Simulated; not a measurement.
# C₃H₈Si: one molecule under many settings, part 2 of 2

Gaussian basis; the settings change from run to run. The steps go on from the part before.

## Step 7: BCCD(T)/STO-3G

Options: high accuracy.

Input file in.yaml:

```yaml
crystal:
  periodic: [false, false, false]
  atoms:
    - {symbol: Si, position_ang: [-0.980197, 1.224272, -0.539739]}
    - {symbol: C, position_ang: [-0.371591, -0.243277, 0.413234]}
    - {symbol: C, position_ang: [1.086644, -0.344688, 0.786206]}
    - {symbol: C, position_ang: [0.528977, -1.252314, -0.255107]}
    - {symbol: H, position_ang: [-2.203110, 0.898362, -1.323709]}
    - {symbol: H, position_ang: [-1.298209, 2.366972, 0.359964]}
    - {symbol: H, position_ang: [0.093247, 1.644812, -1.483440]}
    - {symbol: H, position_ang: [-1.061866, -0.656391, 1.142951]}
    - {symbol: H, position_ang: [1.753608, 0.448168, 0.467101]}
    - {symbol: H, position_ang: [1.327810, -0.764902, 1.754791]}
    - {symbol: H, position_ang: [0.814297, -1.080503, -1.286785]}
    - {symbol: H, position_ang: [0.387389, -2.295611, -0.001368]}
basis:
  gaussian: {orbitals: STO-3G}
hamiltonian: {xc: {name: HF}}
correlation: {method: bccd_t}
accuracy: high
```

Launch:

```console
$ dft run in.yaml --threads 2 --pin off --events-out ev --progress --plain --max-ram 4352MiB
```

Standard output (excerpt; [...] marks lines left out):

```text
Functional definition: HF
  name "HF"
  cite "Fock, Z. Phys. 61, 126 (1930) doi:10.1007/BF01340294"
  parent pbe
[...]
682 factors; integrals over basis functions are off by at most 4.5e-9 eV
[...]
mean field -10951.10148974 eV, -402.4455568246 hartree, gradient 4.5e-8 eV, S^2 0.000000; 0 other end points of the search recorded, 0 dependent functions left out
8 core orbitals not correlated: weight in the atoms' cores, before any rotation towards them, 1.000 or more for the frozen orbitals, at most 0.000 for the correlated occupied ones
reference -10951.10148974 eV, -402.4455568246 hartree; 12, 12 occupied and 12, 12 virtual orbitals, 682 factors
second order -5.41229774 eV of doubles, -0.00000000 eV of singles
cycle   1  -6.58010602 eV  change    -1.2e0 eV  update   7.8e-2
[...]
cycle  18  -7.15387817 eV  change  -5.4e-10 eV  update  9.0e-10
perturbative correction -0.05892120 eV, -0.0021653141 hartree
Total energy: -10958.31428910 eV, -402.7106223122 hartree
```

Run time: 0.65 s. Hardware: 2 threads of AMD EPYC 7B13, shared host.

## Step 8: wB97M-V/def2-SVP

This run has atoms shaken by 0.03 Å, a grid of angular degree 23.

Input file in.yaml:

```yaml
crystal:
  periodic: [false, false, false]
  atoms:
    - {symbol: Si, position_ang: [-0.986470, 1.216865, -0.562084]}
    - {symbol: C, position_ang: [-0.397977, -0.239521, 0.400646]}
    - {symbol: C, position_ang: [1.093631, -0.341069, 0.784299]}
    - {symbol: C, position_ang: [0.514163, -1.280691, -0.237153]}
    - {symbol: H, position_ang: [-2.163799, 0.832967, -1.283149]}
    - {symbol: H, position_ang: [-1.285569, 2.381012, 0.381465]}
    - {symbol: H, position_ang: [0.081594, 1.652904, -1.508057]}
    - {symbol: H, position_ang: [-1.081336, -0.642740, 1.121954]}
    - {symbol: H, position_ang: [1.785799, 0.411009, 0.439825]}
    - {symbol: H, position_ang: [1.340183, -0.774157, 1.765033]}
    - {symbol: H, position_ang: [0.790507, -1.055776, -1.278124]}
    - {symbol: H, position_ang: [0.376938, -2.290195, 0.021238]}
basis:
  gaussian: {orbitals: def2-SVP, final_grid: {core_spheres: 8, valence_spheres: 7, degree: 23}}
hamiltonian: {xc: {name: wB97M-V}}
output: {forces: true}
```

The command is unchanged.

Standard output (excerpt; [...] marks lines left out):

```text
Functional definition: wB97M-V
  name "wB97M-V"
  cite "Mardirossian & Head-Gordon, J. Chem. Phys. 144, 214110 (2016) doi:10.1063/1.4952647"
  cite "Becke, J. Chem. Phys. 107, 8554 (1997) doi:10.1063/1.475007"
  cite "Vydrov & Van Voorhis, J. Chem. Phys. 133, 244103 (2010) doi:10.1063/1.3521275"
  # Of w^i u^j: cxij and so on, Table III.
[...]
  gx(w, u) = 1 - cx + cx01*u + cx10*w
  gss(w, u) = css00 + css04*u^4 + css10*w + css20*w^2 + css43*w^4*u^3
  gos(w, u) = cos00 + cos10*w + (cos20 + cos21*u)*w^2 + (cos60 + cos61*u)*w^6
[...]
      + integral(e_c_pw_mod_opposite_spin*gos(b97_w_opposite, b97_u_opposite)) + vv10(b, c)
1015 factors; integrals over basis functions are off by at most 1.3e-3 eV
322 factors; integrals over basis functions are off by at most 6.6e-6 eV
[...]
Atom 2 at     1.093631    -0.341069     0.784299 Å, force    -0.955371    -0.871992     0.231132 eV/Å
Atom 3 at     0.514163    -1.280691    -0.237153 Å, force     0.224619     2.320579    -0.622889 eV/Å
Atom 4 at    -2.163799     0.832967    -1.283149 Å, force    -0.978856    -0.094796    -0.643527 eV/Å
Atom 5 at    -1.285569     2.381012     0.381465 Å, force     0.042992    -0.454060    -0.455282 eV/Å
Atom 6 at     0.081594     1.652904    -1.508057 Å, force    -0.025889    -0.042753    -0.007960 eV/Å
Atom 7 at    -1.081336    -0.642740     1.121954 Å, force    -0.509859    -0.218294     0.647731 eV/Å
Atom 8 at     1.785799     0.411009     0.439825 Å, force     0.247176     0.453152    -0.141006 eV/Å
Atom 9 at     1.340183    -0.774157     1.765033 Å, force    -0.094780     0.203114    -0.181081 eV/Å
Atom 10 at     0.790507    -1.055776    -1.278124 Å, force     0.010707    -0.414133     0.142110 eV/Å
Atom 11 at     0.376938    -2.290195     0.021238 Å, force    -0.206694    -1.544639     0.291217 eV/Å
Dipole moment:     0.053108    -0.152224     0.062017 e Å
```

Run time: 3.1 s. Hardware: 2 threads of AMD EPYC 7B13, shared host.

Largest force 2.413 eV/Å, dipole 0.83 D.

## Step 9: HSE06/aug-pcseg-2

Options: atoms shaken by 0.03 Å.

Input file in.yaml:

```yaml
crystal:
  periodic: [false, false, false]
  atoms:
    - {symbol: Si, position_ang: [-0.982740, 1.186325, -0.529760]}
    - {symbol: C, position_ang: [-0.360584, -0.218835, 0.409580]}
    - {symbol: C, position_ang: [1.107550, -0.331561, 0.769204]}
    - {symbol: C, position_ang: [0.500316, -1.258479, -0.292006]}
    - {symbol: H, position_ang: [-2.225844, 0.918185, -1.342522]}
    - {symbol: H, position_ang: [-1.328593, 2.367745, 0.353009]}
    - {symbol: H, position_ang: [0.130883, 1.617182, -1.513259]}
    - {symbol: H, position_ang: [-1.080347, -0.666395, 1.122994]}
    - {symbol: H, position_ang: [1.760614, 0.426228, 0.496793]}
    - {symbol: H, position_ang: [1.313624, -0.774202, 1.743407]}
    - {symbol: H, position_ang: [0.841795, -1.067648, -1.279502]}
    - {symbol: H, position_ang: [0.355912, -2.278991, -0.014042]}
basis:
  gaussian: {orbitals: aug-pcseg-2}
hamiltonian: {xc: {name: HSE06}}
output: {forces: true}
```

The command is unchanged.

Standard output (excerpt; [...] marks lines left out):

```text
Functional definition: HSE06
  name "HSE06"
  cite "Heyd, Scuseria & Ernzerhof, J. Chem. Phys. 118, 8207 (2003) doi:10.1063/1.1564060"
  cite "Krukau, Vydrov, Izmaylov & Scuseria, J. Chem. Phys. 125, 224106 (2006) doi:10.1063/1.2404663"
  cite "Heyd & Scuseria, J. Chem. Phys. 120, 7274 (2004) doi:10.1063/1.1668634"
  cite "Ernzerhof & Perdew, J. Chem. Phys. 109, 3313 (1998) doi:10.1063/1.476928"
  cite "Perdew, Burke & Ernzerhof, Phys. Rev. Lett. 77, 3865 (1996) doi:10.1103/PhysRevLett.77.3865"
  parent pbe
[...]
  # The whole range is PBE's own exchange, as in plane waves. The composition of these papers is wPBEh.
[...]
1444 factors; their error is unknown
190 factors; integrals over basis functions are off by at most 2.4e-6 eV
[...]
Atom 2 at     1.107550    -0.331561     0.769204 Å, force    -1.906254    -2.173745     0.533390 eV/Å
Atom 3 at     0.500316    -1.258479    -0.292006 Å, force     0.540373     1.342712     1.448032 eV/Å
Atom 4 at    -2.225844     0.918185    -1.342522 Å, force     0.305416    -0.115188     0.209543 eV/Å
Atom 5 at    -1.328593     2.367745     0.353009 Å, force     0.165650    -0.327683    -0.204168 eV/Å
Atom 6 at     0.130883     1.617182    -1.513259 Å, force    -0.625006    -0.203399     0.549793 eV/Å
Atom 7 at    -1.080347    -0.666395     1.122994 Å, force     0.564530     0.337953    -0.294221 eV/Å
Atom 8 at     1.760614     0.426228     0.496793 Å, force     1.084407     1.282303    -0.684783 eV/Å
Atom 9 at     1.313624    -0.774202     1.743407 Å, force     0.024717     0.094459    -0.232064 eV/Å
Atom 10 at     0.841795    -1.067648    -1.279502 Å, force    -0.005347     0.018282    -0.805081 eV/Å
Atom 11 at     0.355912    -2.278991    -0.014042 Å, force    -0.046199    -0.483667     0.030140 eV/Å
Dipole moment:     0.086471    -0.218223     0.131607 e Å
```

It took 14 s on 2 threads of AMD EPYC 7B13, shared host; peak memory 0.99 GiB.

Largest force 2.940 eV/Å, dipole 1.29 D.

## Step 10: PBE/ANO-RCC-VTZP

Options: density fitting with cc-pVTZ-jkfit.

Input file in.yaml:

```yaml
crystal:
  periodic: [false, false, false]
  atoms:
    - {symbol: Si, position_ang: [-0.980197, 1.224272, -0.539739]}
    - {symbol: C, position_ang: [-0.371591, -0.243277, 0.413234]}
    - {symbol: C, position_ang: [1.086644, -0.344688, 0.786206]}
    - {symbol: C, position_ang: [0.528977, -1.252314, -0.255107]}
    - {symbol: H, position_ang: [-2.203110, 0.898362, -1.323709]}
    - {symbol: H, position_ang: [-1.298209, 2.366972, 0.359964]}
    - {symbol: H, position_ang: [0.093247, 1.644812, -1.483440]}
    - {symbol: H, position_ang: [-1.061866, -0.656391, 1.142951]}
    - {symbol: H, position_ang: [1.753608, 0.448168, 0.467101]}
    - {symbol: H, position_ang: [1.327810, -0.764902, 1.754791]}
    - {symbol: H, position_ang: [0.814297, -1.080503, -1.286785]}
    - {symbol: H, position_ang: [0.387389, -2.295611, -0.001368]}
basis:
  gaussian: {orbitals: ANO-RCC-VTZP, fitting: {mean_field: cc-pVTZ-jkfit}}
hamiltonian: {xc: {name: PBE}}
output: {forces: true}
```

Same command.

Standard output (excerpt; [...] marks lines left out):

```text
Functional definition: PBE
  name "PBE"
  cite "Perdew, Burke & Ernzerhof, Phys. Rev. Lett. 77, 3865 (1996) doi:10.1103/PhysRevLett.77.3865"
  parent pbe
[...]
598 factors; integrals over basis functions are off by at most 4.3e-1 eV
[...]
mean field -11128.90254482 eV, -408.9796250809 hartree, gradient 6.8e-5 eV, S^2 0.000000; 0 other end points of the search recorded, 0 dependent functions left out
[...]
reference -11128.90260271 eV, -408.9796272086 hartree; 20, 20 occupied and 216, 216 virtual orbitals, 598 factors
Total energy: -11128.90260271 eV, -408.9796272086 hartree
Relativity: scalar
Atom 0 at    -0.980197     1.224272    -0.539739 Å, force    -0.055528     0.065053    -0.027059 eV/Å
Atom 1 at    -0.371591    -0.243277     0.413234 Å, force    -0.206546     0.090264     0.031906 eV/Å
Atom 2 at     1.086644    -0.344688     0.786206 Å, force     0.205432     0.082732     0.156673 eV/Å
Atom 3 at     0.528977    -1.252314    -0.255107 Å, force     0.028139    -0.205744    -0.174497 eV/Å
Atom 4 at    -2.203110     0.898362    -1.323709 Å, force    -0.129386    -0.024422    -0.087804 eV/Å
Atom 5 at    -1.298209     2.366972     0.359964 Å, force    -0.035829     0.127478     0.086513 eV/Å
Atom 6 at     0.093247     1.644812    -1.483440 Å, force     0.104920     0.046557    -0.096841 eV/Å
Atom 7 at    -1.061866    -0.656391     1.142951 Å, force    -0.140629    -0.069436     0.136060 eV/Å
Atom 8 at     1.753608     0.448168     0.467101 Å, force     0.139060     0.152904    -0.050437 eV/Å
Atom 9 at     1.327810    -0.764902     1.754791 Å, force     0.059084    -0.073494     0.193570 eV/Å
Atom 10 at     0.814297    -1.080503    -1.286785 Å, force     0.056788     0.018804    -0.204150 eV/Å
Atom 11 at     0.387389    -2.295611    -0.001368 Å, force    -0.025507    -0.210697     0.036067 eV/Å
Dipole moment:     0.076940    -0.167352     0.104653 e Å
```

It took 6 s on 2 threads of AMD EPYC 7B13, shared host.

Largest force 0.271 eV/Å, dipole 1.02 D.

## Step 11: All runs side by side

```csv
level,charge,multiplicity,geometry,functions,energy (eV),time
RPBE/pcseg-2,0,1,relaxed,236,-11120.577,2.5 s
PBE/def2-TZVP,0,1,relaxed,178,-11110.789,2 s
PBE/def2-mTZVP,0,1,relaxed,103,-11126.350,5.5 s
PBE0-DH/cc-pVDZ,1,2,relaxed,100,-11099.699,22 s
r2SCAN0/pcseg-2,0,1,relaxed,236,-11116.635,5 s
BCCD(T)/STO-3G,0,1,relaxed,32,-10958.314,0.65 s
wB97M-V/def2-SVP,0,1,shaken,100,-11110.490,3.1 s
HSE06/aug-pcseg-2,0,1,shaken,372,-11111.857,14 s
PBE/ANO-RCC-VTZP,0,1,relaxed,236,-11128.903,6 s
```

## Step 12: Results

What follows sums up all 2 parts.

| quantity | value |
| --- | --- |
| runs | 9 |
| quickest | BCCD(T)/STO-3G, 0.65 s |
| slowest | PBE0-DH/cc-pVDZ, 22 s |
| spread of total energies, same state and geometry | 170.6 eV |
| dipole, same state and geometry | 0.98 to 1.02 D |

What this shows: PBE0-DH/cc-pVDZ took 34 times as long as BCCD(T)/STO-3G. The jobs differ in tasks and options as well as level. The totals spread over 171 eV; they can't be compared across methods or bases. Some of these runs are scalar-relativistic and others not, which shifts the totals of all-electron atoms past neon by eV; core potentials, where a basis has them, take the core out of the total altogether. At the PBE0-D4/def2-TZVP geometry and in the same state, runs without warnings or point charges leave forces up to 0.44 eV/Å (RPBE/pcseg-2), against 2.9 eV/Å where the atoms were moved. At that geometry and state the dipole changes by 4 % between the lowest and highest value.
